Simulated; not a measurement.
# NbH2: energy over two strains

How does the energy of NbH₂ (Fm-3m, No. 225; 3 atoms in the cell) change over two coordinates at once? A grid of runs gives the map.

Computed with an electronic-structure code (DFT PBE, scalar-relativistic, plane waves, PAW, unless a step's input says otherwise).

1 further run of the same task is left out (set aside as unsound or not needed).

## 1. The starting structure

It takes space group Fm-3m (No. 225, cubic). The conventional cell has a = 4.563 Å, b = 4.563 Å, c = 4.563 Å, α = 90.00°, β = 90.00°, γ = 90.00°. Around Nb (site symmetry m-3m) lie 8 H at 1.98 Å. H (site symmetry -43m) has 4 Nb at 1.98 Å as nearest neighbours.

Coordinates:

```cif
data_structure
_symmetry_space_group_name_H-M 'P 1'
_symmetry_Int_Tables_number 1
_cell_length_a 3.2265
_cell_length_b 3.2265
_cell_length_c 3.2265
_cell_angle_alpha 60.000
_cell_angle_beta 60.000
_cell_angle_gamma 60.000
_cell_volume 23.75
loop_
_atom_site_label
_atom_site_type_symbol
_atom_site_fract_x
_atom_site_fract_y
_atom_site_fract_z
_atom_site_occupancy
Nb1 Nb 0.00000 0.00000 0.00000 1
H1 H 0.25000 0.25000 0.25000 1
H2 H 0.75000 0.75000 0.75000 1
```

Source of the structure: the Crystallography Open Database.

## 2. Quick check of gap, pressure and forces

input.yaml reads:

```yaml
crystal:
  lattice:
    - [0.0, 2.2815, 2.2815]
    - [2.2815, 0.0, 2.2815]
    - [2.2815, 2.2815, 0.0]
  atoms:
    - { symbol: Nb, position: [0.0, 0.0, 0.0] }
    - { symbol: H, position: [0.25, 0.25, 0.25] }
    - { symbol: H, position: [0.75, 0.75, 0.75] }
basis:
  ecutwfc: 520.0
kpoints:
  mp_grid: { grid: [6, 6, 6] }
hamiltonian:
  xc: pbe
scf:
  occupations: { method: gaussian, width: 0.1 }
output:
  forces: true
  stress: true
  eigenvalues: true
```

Command:

```bash
$ dft run input.yaml --threads 1 --pin off --max-ram 2048MiB --backend cpu --events-out ev --progress --plain --runs-dir out
```

Output (excerpt; [...] marks lines left out):

```text
[...]
SCF converged after 6 iterations
Free energy (F): -4584.803665 eV
[...]
E sigma→0 (E₀):  -4584.801642 eV
Entropy (-TS):   -0.004046 eV (-1.349 meV/atom)
Fermi energy:    14.906079 eV
[...]
--- Forces (eV/Å), atoms counted from 1 ---
  atom   1  Nb    -0.00000000     0.00000000     0.00000000
  atom   2  H      0.00000000     0.00000000    -0.00000000
  atom   3  H     -0.00000000    -0.00000000    -0.00000000
[...]
--- Stress (GPa, compression-positive) ---
       -0.688034       0.000000       0.000000
       -0.000000      -0.688034      -0.000000
        0.000000       0.000000      -0.688034
  P = ⅓ Tr σ = -0.6880 GPa (-6.880 kbar)
--- Band table (eV; the first three rows and the last of 16) ---
  k-point 0: bands = ["-40.2676", "-16.0466", "-16.0466", "-16.0466", "4.4623", "13.8087", "13.8087", "13.8087", "13.9299", "16.4029", "16.4029", "27.3294"]
[...]
```

It took 0.35 s on 1 thread of Intel Xeon 6975P-C (Granite Rapids), shared host; peak memory 0.33 GiB.

From the probe: pressure -0.7 GPa, largest force 0.00 eV/Å, gap on this mesh none (metal). The gap decides the next run's mesh: 16×16×16 points.

## 3. Full relaxation

input.yaml: that of step 2 with these lines changed.

```diff
@@ -12,3 +12,3 @@
 kpoints:
-  mp_grid: { grid: [6, 6, 6] }
+  mp_grid: { grid: [16, 16, 16] }
 hamiltonian:
@@ -21 +21,6 @@
   eigenvalues: true
+relax:
+  adjacent_minimum: "off"
+  f_tol: 0.005
+  max_steps: 80
+  cell: { stress_tol: 0.05 }
```

Command:

```bash
$ dft run input.yaml --threads 1 --pin off --max-ram 2048MiB --backend cpu --events-out ev --progress --plain --runs-dir out
```

Output:

```text
Warning: RAYON_NUM_THREADS=1 ignored (pool sized by the plan → 1); use --threads N
Engine: dft, x86_64-unknown-linux-gnu
Pseudopotentials: kind: paw
Pseudopotential: Nb, paw, valence charge 13, recommended cutoff 420 eV (normal), Nb.paw
Pseudopotential: H, paw, valence charge 1, recommended cutoff 420 eV (normal), H.paw
Functional definition: PBE
  parameter kappa = 0.804
  parameter beta = 0.06672455060314922
  exchange = pbe_x(kappa = kappa, mu = beta*pi^2/3)
  correlation = pbe_c(beta = beta)
Crystal: 3 atoms, lattice volume = 23.752 Å³
Basis set: ecut = 520 eV, 609 PW (Γ), exchange–correlation on 48×48×48 points (8 copies of the dense FFT grid, shifted against one another)
Bands: 12, of which v1, the nominal top of the filled ones, is band 8 counted from 1 (7 counted from 0)
Symmetry: 48 space group operations
Space group: Fm-3m (ITA 225), of the structure as read, at distance tolerance 2.9e-5 Å
k-points: 145 of 4096
Non-local potential: Nb, projectors of the file, l = 0: 3, l = 1: 2, l = 2: 2, l = 3: 1
Non-local potential: H, projectors of the file, l = 0: 2, l = 1: 1
PAW form: soft (Blöchl's): semilocal exchange-correlation on the pseudo side does not see the compensation charge
PAW one-centre angular grid: Nb, 590 points (default); XC on 64 Gauss nodes
PAW one-centre angular grid: H, 110 points (default); XC on 64 Gauss nodes
Initial density: superposition of atomic densities (neutral atoms: chi_scale 0, normalization atom), corrected by the library's trained network
Initial wavefunctions: pseudopotential atomic-orbital guess
Functional: x = pbe(κ = 0.804, μ = 0.2195149727645171), c = pbe(β = 0.06672455060314922)
SCF iter   1: F=—  HF=-4584.768592 eV  |F-HF|=—  |Δ(HF+E_count)|=         —  Δρ=1.93e-3  dr2=5.46e-4  ethr=1.77e-3  ⟨swp⟩=5.0  Hψ=9732  notcnv=0
preconditioner: auto → none  [metal: Δε(μ)=0.023 eV  Ē_g=8.756 eV  σ=0.100 eV  W_gap=0.13  n_scr=8 (ndim 8)  ℏωp=20.2 eV  f_vac=0.000  D(μ)=0.91/eV (n_scr^D=8)  sad-step TF]
SCF iter   2: F=—  HF=-4584.769301 eV  |F-HF|=—  |Δ(HF+E_count)|=   7.08e-4  Δρ=1.03e-3  dr2=1.79e-4  ethr=3.64e-6  ⟨swp⟩=2.5  Hψ=3627  notcnv=0
SCF iter   3: F=—  HF=-4584.769557 eV  |F-HF|=—  |Δ(HF+E_count)|=   2.56e-4  Δρ=1.48e-4  dr2=2.46e-6  ethr=1.19e-6  ⟨swp⟩=2.0  Hψ=2014  notcnv=0
SCF iter   4: F=—  HF=-4584.769556 eV  |F-HF|=—  |Δ(HF+E_count)|=   6.87e-7  Δρ=2.70e-5  dr2=1.10e-7  ethr=1.64e-8  ⟨swp⟩=2.7  Hψ=2795  notcnv=0
iter 5 did not close the SCF: its close was put off for the readings that it lacked (scf_convergence_deferred on its scf_iter line)
SCF iter   5: F=-4584.769556 eV  HF=-4584.769556 eV  |F-HF|=2.52e-8  |Δ(HF+E_count)|=   2.52e-7  Δρ=1.33e-5  dr2=4.07e-8  ethr=7.32e-10  ⟨swp⟩=2.1  Hψ=2572  notcnv=0
SCF iter   6: F=-4584.769556 eV  HF=-4584.769556 eV  |F-HF|=3.31e-10  |Δ(HF+E_count)|=   5.91e-9  Δρ=2.28e-6  dr2=6.00e-10  ethr=2.71e-10  ⟨swp⟩=3.0  Hψ=6571  notcnv=0
SCF 1 converged in 6 iterations: F = -4584.769556 eV  dr2 = 6.00e-10
relax step   1: F+E_penalty+E_count = -4584.76955647 eV  Δ(F+E_penalty+E_count) = +0.000e0 eV  max|allowed force component| = 1.156e-18 eV/Å  Δτ_max = 0.0000 Å  P = -0.423 GPa  Ω = 23.752 Å³  (6 SCF iters, dr2 threshold 1.00e-7 eV, accepted)
Crystal: 3 atoms, lattice volume = 23.616 Å³
Initial density: handed on by an earlier stage of this run
Initial wavefunctions: those handed on with the density
iter 1 solved again at ethr=7.00e-7 eV; its pass at ethr=3.10e-3 eV (dr2=1.05e-4 eV) is discarded
SCF iter   1: F=—  HF=-4584.769541 eV  |F-HF|=—  |Δ(HF+E_count)|=         —  Δρ=7.27e-4  dr2=1.02e-4  ethr=7.00e-7  ⟨swp⟩=2.7  Hψ=10970  notcnv=0
preconditioner: auto → none  [metal: Δε(μ)=0.022 eV  Ē_g=8.808 eV  σ=0.100 eV  W_gap=0.13  n_scr=8 (ndim 8)  ℏωp=20.2 eV  f_vac=0.000  D(μ)=0.90/eV (n_scr^D=8)]
SCF iter   2: F=—  HF=-4584.769507 eV  |F-HF|=—  |Δ(HF+E_count)|=   3.42e-5  Δρ=2.23e-4  dr2=7.15e-6  ethr=6.82e-7  ⟨swp⟩=2.2  Hψ=2250  notcnv=0
SCF iter   3: F=—  HF=-4584.769505 eV  |F-HF|=—  |Δ(HF+E_count)|=   1.83e-6  Δρ=5.79e-5  dr2=4.78e-7  ethr=4.76e-8  ⟨swp⟩=2.4  Hψ=2816  notcnv=0
SCF iter   4: F=-4584.769505 eV  HF=-4584.769505 eV  |F-HF|=6.53e-9  |Δ(HF+E_count)|=   3.94e-8  Δρ=1.05e-5  dr2=8.39e-9  ethr=2.00e-9  ⟨swp⟩=4.9  Hψ=6605  notcnv=0
SCF 2 converged in 4 iterations: F = -4584.769505 eV  dr2 = 8.39e-9
relax step   2: F+E_penalty+E_count = -4584.76950471 eV  Δ(F+E_penalty+E_count) = +5.175e-5 eV  max|allowed force component| = 1.735e-18 eV/Å  Δτ_max = 0.0000 Å  P = +0.603 GPa  Ω = 23.616 Å³  energy of the carried Pulay correction = +2.231e-5 eV  (4 SCF iters, dr2 threshold 3.00e-7 eV, rejected (line search))
Crystal: 3 atoms, lattice volume = 23.695 Å³
iter 1 solved again at ethr=2.43e-7 eV; its pass at ethr=3.10e-3 eV (dr2=3.64e-5 eV) is discarded
SCF iter   1: F=—  HF=-4584.769653 eV  |F-HF|=—  |Δ(HF+E_count)|=         —  Δρ=4.27e-4  dr2=3.57e-5  ethr=2.43e-7  ⟨swp⟩=2.7  Hψ=11012  notcnv=0
preconditioner: auto → none  [metal: Δε(μ)=0.023 eV  Ē_g=8.777 eV  σ=0.100 eV  W_gap=0.13  n_scr=8 (ndim 8)  ℏωp=20.2 eV  f_vac=0.000  D(μ)=0.91/eV (n_scr^D=8)]
SCF iter   2: F=—  HF=-4584.769641 eV  |F-HF|=—  |Δ(HF+E_count)|=   1.22e-5  Δρ=1.29e-4  dr2=2.45e-6  ethr=2.38e-7  ⟨swp⟩=2.2  Hψ=2249  notcnv=0
SCF iter   3: F=—  HF=-4584.769640 eV  |F-HF|=—  |Δ(HF+E_count)|=   8.16e-7  Δρ=3.32e-5  dr2=1.62e-7  ethr=1.63e-8  ⟨swp⟩=2.5  Hψ=2828  notcnv=0
SCF iter   4: F=—  HF=-4584.769640 eV  |F-HF|=—  |Δ(HF+E_count)|=   6.35e-8  Δρ=5.54e-6  dr2=2.46e-9  ethr=1.08e-9  ⟨swp⟩=2.0  Hψ=1975  notcnv=0
SCF iter   5: F=-4584.769640 eV  HF=-4584.769640 eV  |F-HF|=3.64e-12  |Δ(HF+E_count)|=   2.24e-9  Δρ=3.27e-7  dr2=1.07e-11  ethr=1.00e-12  ⟨swp⟩=4.4  Hψ=8420  notcnv=0
SCF 3 converged in 5 iterations: F = -4584.769640 eV  dr2 = 1.07e-11
relax step   3: F+E_penalty+E_count = -4584.76964025 eV  Δ(F+E_penalty+E_count) = -8.378e-5 eV  max|allowed force component| = 1.602e-18 eV/Å  Δτ_max = 0.0000 Å  P = -0.002 GPa  Ω = 23.695 Å³  energy of the carried Pulay correction = +9.212e-6 eV  (5 SCF iters, accepted)
Initial wavefunctions: pseudopotential atomic-orbital guess (no wavefunctions were taken with the density)
iter 1 solved again at ethr=1.73e-8 eV; its pass at ethr=3.10e-3 eV (dr2=2.59e-6 eV) is discarded
SCF iter   1: F=—  HF=-4584.769632 eV  |F-HF|=—  |Δ(HF+E_count)|=         —  Δρ=2.38e-6  dr2=1.57e-10  ethr=1.73e-8  ⟨swp⟩=3.2  Hψ=14723  notcnv=0
eigensolver tolerance schedule: the retry pair's looser diagonalisation over-reported the residual by 16507.71 of it (diagonalisation noise at 0.10 of the residual, at the tolerance the schedule requests for it); recorded, not acted on — ethr = c·dr2/N_el stays at c = 1.0e-1
preconditioner: auto → none  [metal: Δε(μ)=0.022 eV  Ē_g=8.779 eV  σ=0.100 eV  W_gap=0.13  n_scr=8 (ndim 8)  ℏωp=20.2 eV  f_vac=0.000  D(μ)=0.91/eV (n_scr^D=8)]
SCF iter   2: F=—  HF=-4584.769632 eV  |F-HF|=—  |Δ(HF+E_count)|=   4.37e-7  Δρ=1.12e-6  dr2=6.31e-11  ethr=1.04e-12  ⟨swp⟩=3.0  Hψ=3397  notcnv=0
SCF iter   3: F=-4584.769632 eV  HF=-4584.769632 eV  |F-HF|=4.46e-11  |Δ(HF+E_count)|=  8.73e-11  Δρ=6.05e-7  dr2=7.76e-12  ethr=1.00e-12  ⟨swp⟩=6.1  Hψ=7642  notcnv=0
SCF 4 converged in 3 iterations: F = -4584.769632 eV  dr2 = 7.76e-12
relax step   4: F+E_penalty+E_count = -4584.76963151 eV  Δ(F+E_penalty+E_count) = +8.737e-6 eV  max|allowed force component| = 1.072e-18 eV/Å  Δτ_max = 0.0000 Å  P = -0.003 GPa  Ω = 23.695 Å³  stress off target by 2.54e-3 GPa  SCF on the basis re-selected at this cell (its energy is not comparable with the rows above)  (3 SCF iters)
basis re-selected at this cell: Δ(F+E_penalty+E_count) = +8.737e-6 eV, ΔP = -0.000 GPa vs the last step (what re-selecting the basis moved, of the pressure what is left beyond the Pulay correction that the steps carried, after the strain that the cell walked since its last selection, with what the two solves' SCF thresholds leave and, on support functions, any second-order correction that the steps lacked; it is no measure of the basis error at this ecutwfc). This SCF's stress stands 2.54e-3 GPa from its target on what of the cell is left free (relax.cell.stress_tol is 5.00e-2 GPa) and its largest allowed force component is 1.07e-18 eV/Å (relax.f_tol is 5.00e-3 eV/Å): within both
SCF converged after 3 iterations
Free energy (F): -4584.769632 eV
Harris-Foulkes:  -4584.769632 eV  (|F-HF|=4.46e-11)
Internal energy: -4584.765097 eV  (E = F + TS)
E sigma→0 (E₀):  -4584.767364 eV
Entropy (-TS):   -0.004534 eV (-1.511 meV/atom)
Fermi energy:    15.211022 eV
--- Per-component energies (eV) ---
  E_band       = -103.897838
  E_kinetic    = 423.509084
  E_local      = -805.254129  (includes V_loc(G=0)·N_el)
  E_nonlocal   = 122.402728
  E_hartree    = 250.804309
  E_xc         = -194.561184
  E_vxc        = -237.719274  (∫ρ·V_xc dr)
  E_paw        = -3074.329936  (= ΣΔE_a)
  E_vpaw       = -108.444175  (= ΣTr[D̂ρ^β])
  E_aug_tail   = -0.000690  (compensation charges beyond the density's cutoff)
  E_ewald      = -1307.335278
  E_smearing   = -0.004534  (= −TS)
  E_closure    = -0.000000  (closes the sum)
  Σ components = -4584.769632   (vs F -4584.769632, Δ=0.00e0)
--- Forces (eV/Å), atoms counted from 1 ---
  atom   1  Nb     0.00000000    -0.00000000    -0.00000000
  atom   2  H      0.00000000     0.00000000    -0.00000000
  atom   3  H     -0.00000000     0.00000000     0.00000000
  max |Σ_I F_I| component: 5.78e-19 eV/Å
--- Stress (GPa, compression-positive) ---
       -0.002540      -0.000000      -0.000000
       -0.000000      -0.002540      -0.000000
       -0.000000      -0.000000      -0.002540
  P = ⅓ Tr σ = -0.0025 GPa (-0.025 kbar)
--- Band table (eV; the first three rows and the last of 145) ---
  k-point 0: bands = ["-40.2222", "-15.9998", "-15.9998", "-15.9998", "4.4847", "13.8446", "13.8446", "13.8446", "13.9531", "16.4482", "16.4482", "27.3861"]
  k-point 1: bands = ["-40.2190", "-16.0273", "-16.0031", "-16.0031", "4.5918", "12.6680", "13.8997", "13.8997", "15.2603", "16.4016", "16.4016", "26.3823"]
  k-point 2: bands = ["-40.2098", "-16.1050", "-16.0126", "-16.0126", "4.8993", "11.6057", "14.0436", "14.0436", "16.3003", "16.3003", "16.6981", "25.1610"]
  k-point 144: bands = ["-40.1083", "-16.4530", "-16.4530", "-16.2353", "8.7296", "8.7296", "12.0303", "15.5259", "18.0655", "20.0445", "20.0445", "21.6859"]
--- Relaxed structure (3 steps of the walk, 2 accepted, 1 SCFs on fresh bases) ---
  F+E_penalty+E_count = -4584.76963151 eV   max|allowed force component| = 1.072e-18 eV/Å   (the final SCF, on the basis selected at the relaxed cell)
  cell:  # Å, volume = 23.6954 Å³
    - [-5.6049092361851485e-34, 2.279703038858272, 2.279703038858272]
    - [2.279703038858272, 5.095372032895589e-35, 2.279703038858272]
    - [2.279703038858272, 2.279703038858272, -6.114446439474708e-34]
  atoms:
    - { symbol: Nb, position: [-1.3839043726972008e-34, 7.743773338545749e-35, 1.8530602060358333e-34] }
    - { symbol: H, position: [0.25000000000000006, 0.25000000000000006, 0.25000000000000006] }
    - { symbol: H, position: [0.7500000000000001, 0.7500000000000001, 0.7500000000000001] }
```

It took 6.1 s on 1 thread of Intel Xeon 6975P-C (Granite Rapids), shared host; peak memory 0.42 GiB.

Relaxation path:

| step | energy from step 1 (eV/cell) | largest force component (eV/Å) | pressure (GPa) | volume (Å³) |
| --- | --- | --- | --- | --- |
| 1 | 0.0000 | 0.0000 | -0.42 | 23.75 |
| 2 | 0.0001 | 0.0000 | 0.60 | 23.62 |
| 3 | -0.0001 | 0.0000 | 0.00 | 23.70 |
| 4 | -0.0001 | 0.0000 | 0.00 | 23.70 |

Step 1 is the start. Step 4 repeats the geometry before it on a plane-wave basis chosen anew for that cell, so its energy need not be comparable with the rows above. Step 2 was tried and not accepted.

Lengths and angles in the start's conventional setting:

|  | before | after | change |
| --- | --- | --- | --- |
| a (Å) | 4.563 | 4.559 | -0.1 % |
| b (Å) | 4.563 | 4.559 | -0.1 % |
| c (Å) | 4.563 | 4.559 | -0.1 % |
| volume (Å³/atom) | 7.92 | 7.90 | -0.2 % |
| shortest distance (Å) | 1.976 | 1.974 | -0.1 % |
| space group (0.01 Å) | Fm-3m | Fm-3m | same |

The run keeps the 48 symmetry operations of the start, so it could not have lowered the symmetry.

## 4. The zero of the map

input.yaml reads:

```yaml
crystal:
  lattice:
    - [0.0, 2.2797030389, 2.2797030389]
    - [2.2797030389, 0.0, 2.2797030389]
    - [2.2797030389, 2.2797030389, 0.0]
  atoms:
    - { symbol: Nb, position: [0.0, 0.0, 0.0] }
    - { symbol: H, position: [0.25, 0.25, 0.25] }
    - { symbol: H, position: [0.75, 0.75, 0.75] }
basis:
  ecutwfc: 520.0
kpoints:
  mp_grid: { grid: [16, 16, 16] }
hamiltonian:
  xc: pbe
scf:
  occupations: { method: gaussian, width: 0.15 }
output:
  forces: true
  stress: true
  eigenvalues: true
  write_density: true
  write_potential: true
  elf: true
  volumetric_format: npy
```

Command:

```bash
$ dft run input.yaml --threads 1 --pin off --max-ram 2048MiB --backend cpu --events-out ev --progress --plain --runs-dir out
```

Output:

```text
Warning: RAYON_NUM_THREADS=1 ignored (pool sized by the plan → 1); use --threads N
[... 9 set-up lines as earlier in the session ...]
Crystal: 3 atoms, lattice volume = 23.695 Å³
Basis set: ecut = 520 eV, 609 PW (Γ), exchange–correlation on 48×48×48 points (8 copies of the dense FFT grid, shifted against one another)
Bands: 12, of which v1, the nominal top of the filled ones, is band 8 counted from 1 (7 counted from 0)
[... 2 set-up lines as earlier in the session ...]
k-points: 145 of 4096
[... 8 set-up lines as earlier in the session ...]
SCF iter   1: F=—  HF=-4584.771568 eV  |F-HF|=—  |Δ(HF+E_count)|=         —  Δρ=1.90e-3  dr2=5.29e-4  ethr=1.77e-3  ⟨swp⟩=5.0  Hψ=9375  notcnv=0
preconditioner: auto → none  [metal: Δε(μ)=0.023 eV  Ē_g=8.774 eV  σ=0.150 eV  W_gap=0.09  n_scr=8 (ndim 8)  ℏωp=20.2 eV  f_vac=0.000  D(μ)=0.97/eV (n_scr^D=8)  sad-step TF]
SCF iter   2: F=—  HF=-4584.772325 eV  |F-HF|=—  |Δ(HF+E_count)|=   7.57e-4  Δρ=1.01e-3  dr2=1.72e-4  ethr=3.53e-6  ⟨swp⟩=2.5  Hψ=3660  notcnv=0
SCF iter   3: F=—  HF=-4584.772583 eV  |F-HF|=—  |Δ(HF+E_count)|=   2.58e-4  Δρ=1.47e-4  dr2=2.34e-6  ethr=1.15e-6  ⟨swp⟩=2.0  Hψ=2020  notcnv=0
SCF iter   4: F=—  HF=-4584.772582 eV  |F-HF|=—  |Δ(HF+E_count)|=   6.39e-7  Δρ=2.62e-5  dr2=8.24e-8  ethr=1.56e-8  ⟨swp⟩=2.4  Hψ=2685  notcnv=0
iter 5 did not close the SCF: its close was put off for the readings that it lacked (scf_convergence_deferred on its scf_iter line)
SCF iter   5: F=-4584.772583 eV  HF=-4584.772583 eV  |F-HF|=2.02e-8  |Δ(HF+E_count)|=   2.57e-7  Δρ=1.07e-5  dr2=2.85e-8  ethr=5.49e-10  ⟨swp⟩=2.7  Hψ=2711  notcnv=0
SCF iter   6: F=-4584.772583 eV  HF=-4584.772583 eV  |F-HF|=3.80e-10  |Δ(HF+E_count)|=   6.73e-9  Δρ=2.41e-6  dr2=6.67e-10  ethr=1.90e-10  ⟨swp⟩=5.6  Hψ=9687  notcnv=0
SCF 1 converged in 6 iterations: F = -4584.772583 eV  dr2 = 6.67e-10
SCF converged after 6 iterations
Free energy (F): -4584.772583 eV
Harris-Foulkes:  -4584.772583 eV  (|F-HF|=3.80e-10)
Internal energy: -4584.761645 eV  (E = F + TS)
E sigma→0 (E₀):  -4584.767114 eV
Entropy (-TS):   -0.010938 eV (-3.646 meV/atom)
Fermi energy:    15.205218 eV
--- Per-component energies (eV) ---
  E_band       = -103.891337
  E_kinetic    = 423.515033
  E_local      = -805.261424  (includes V_loc(G=0)·N_el)
  E_nonlocal   = 122.404976
  E_hartree    = 250.808193
  E_xc         = -194.561613
  E_vxc        = -237.719798  (∫ρ·V_xc dr)
  E_paw        = -3074.330839  (= ΣΔE_a)
  E_vpaw       = -108.445248  (= ΣTr[D̂ρ^β])
  E_aug_tail   = -0.000691  (compensation charges beyond the density's cutoff)
  E_ewald      = -1307.335278
  E_smearing   = -0.010938  (= −TS)
  E_closure    = 0.000000  (closes the sum)
  Σ components = -4584.772583   (vs F -4584.772583, Δ=0.00e0)
--- Forces (eV/Å), atoms counted from 1 ---
  atom   1  Nb    -0.00000000    -0.00000000     0.00000000
  atom   2  H      0.00000000    -0.00000000     0.00000000
  atom   3  H      0.00000000    -0.00000000     0.00000000
  max |Σ_I F_I| component: 1.73e-18 eV/Å
--- Stress (GPa, compression-positive) ---
        0.029820       0.000000       0.000000
       -0.000000       0.029820       0.000000
       -0.000000       0.000000       0.029820
  P = ⅓ Tr σ = 0.0298 GPa (0.298 kbar)
--- Band table (eV; the first three rows and the last of 145) ---
  k-point 0: bands = ["-40.2219", "-15.9996", "-15.9996", "-15.9996", "4.4848", "13.8448", "13.8448", "13.8448", "13.9533", "16.4484", "16.4484", "27.3861"]
  k-point 1: bands = ["-40.2187", "-16.0271", "-16.0029", "-16.0029", "4.5920", "12.6682", "13.8999", "13.8999", "15.2605", "16.4018", "16.4018", "26.3822"]
  k-point 2: bands = ["-40.2095", "-16.1047", "-16.0123", "-16.0123", "4.8994", "11.6059", "14.0437", "14.0437", "16.3005", "16.3005", "16.6984", "25.1610"]
  k-point 144: bands = ["-40.1080", "-16.4527", "-16.4527", "-16.2351", "8.7298", "8.7298", "12.0303", "15.5260", "18.0657", "20.0446", "20.0446", "21.6860"]
```

Run time: 1.8 s. Hardware: 1 thread of Intel Xeon 6975P-C (Granite Rapids), shared host; peak memory 0.4 GiB.

The maps below are laid out on this run's own conventional cell (a, b, c = 4.559, 4.559, 4.559 Å).

Density in a lattice plane of the grid's cell (edges 4.56 and 4.56 Å, at 0.250 of the third edge), which holds H.

Ten even steps from ' ' (0.23 e/Å³) to '@' (1.94 e/Å³):
```
                                                
                                                
        ..::::::..              ..::::::..      
      ..::==**==::..          ..::==**==::..    
      ..--**@@##--..          ..--##@@**--..    
      ..::==**==::..          ..::==**==::..    
        ..::::::..              ..::::::..      
                                                
                                                
                                                
                                                
                                                
        ..::::::..              ..::::::..      
      ..::==**==::..          ..::==**==::..    
      ..--##@@**--..          ..--**@@##--..    
      ..::==**==::..          ..::==**==::..    
        ..::::::..              ..::::::..      
                                                
                                                
                                                
```
Columns run along the first of these edges and rows up along the second, over one cell in 24 and 20 even steps from the bottom left corner. Atoms in the plane (fractional): H at (0.25, 0.25), H at (0.75, 0.75), H at (0.25, 0.75), H at (0.75, 0.25).

ELF in the same plane.

Values, 12 rows by 12 columns:
```
0.16 0.16 0.32 0.50 0.32 0.16 0.16 0.16 0.32 0.50 0.32 0.17
0.20 0.32 0.81 0.95 0.80 0.32 0.20 0.32 0.81 0.96 0.81 0.32
0.28 0.50 0.96 1.00 0.95 0.50 0.28 0.50 0.95 1.00 0.96 0.50
0.20 0.32 0.81 0.96 0.81 0.32 0.20 0.32 0.80 0.95 0.81 0.32
0.16 0.17 0.32 0.50 0.32 0.16 0.16 0.16 0.32 0.50 0.32 0.16
0.19 0.16 0.20 0.28 0.20 0.16 0.19 0.16 0.20 0.28 0.20 0.16
0.16 0.16 0.32 0.50 0.32 0.17 0.16 0.16 0.32 0.50 0.32 0.16
0.20 0.32 0.81 0.96 0.81 0.32 0.20 0.32 0.81 0.95 0.80 0.32
0.28 0.50 0.95 1.00 0.96 0.50 0.28 0.50 0.96 1.00 0.95 0.50
0.20 0.32 0.80 0.95 0.81 0.32 0.20 0.32 0.81 0.96 0.81 0.32
0.16 0.16 0.32 0.50 0.32 0.16 0.16 0.17 0.32 0.50 0.32 0.16
0.19 0.16 0.20 0.28 0.20 0.16 0.19 0.16 0.20 0.28 0.20 0.16
```
Columns run along the first of these edges and rows up along the second, over one cell in 12 and 12 even steps from the bottom left corner. Atoms in the plane (fractional): H at (0.25, 0.25), H at (0.75, 0.75), H at (0.25, 0.75), H at (0.75, 0.25).

Both are smooth fields of the valence electrons: close to the nuclei they are not physical.

Maxima of ELF outside the ion cores: 1.00 at H.

(Part 1 of 2 ends here.)
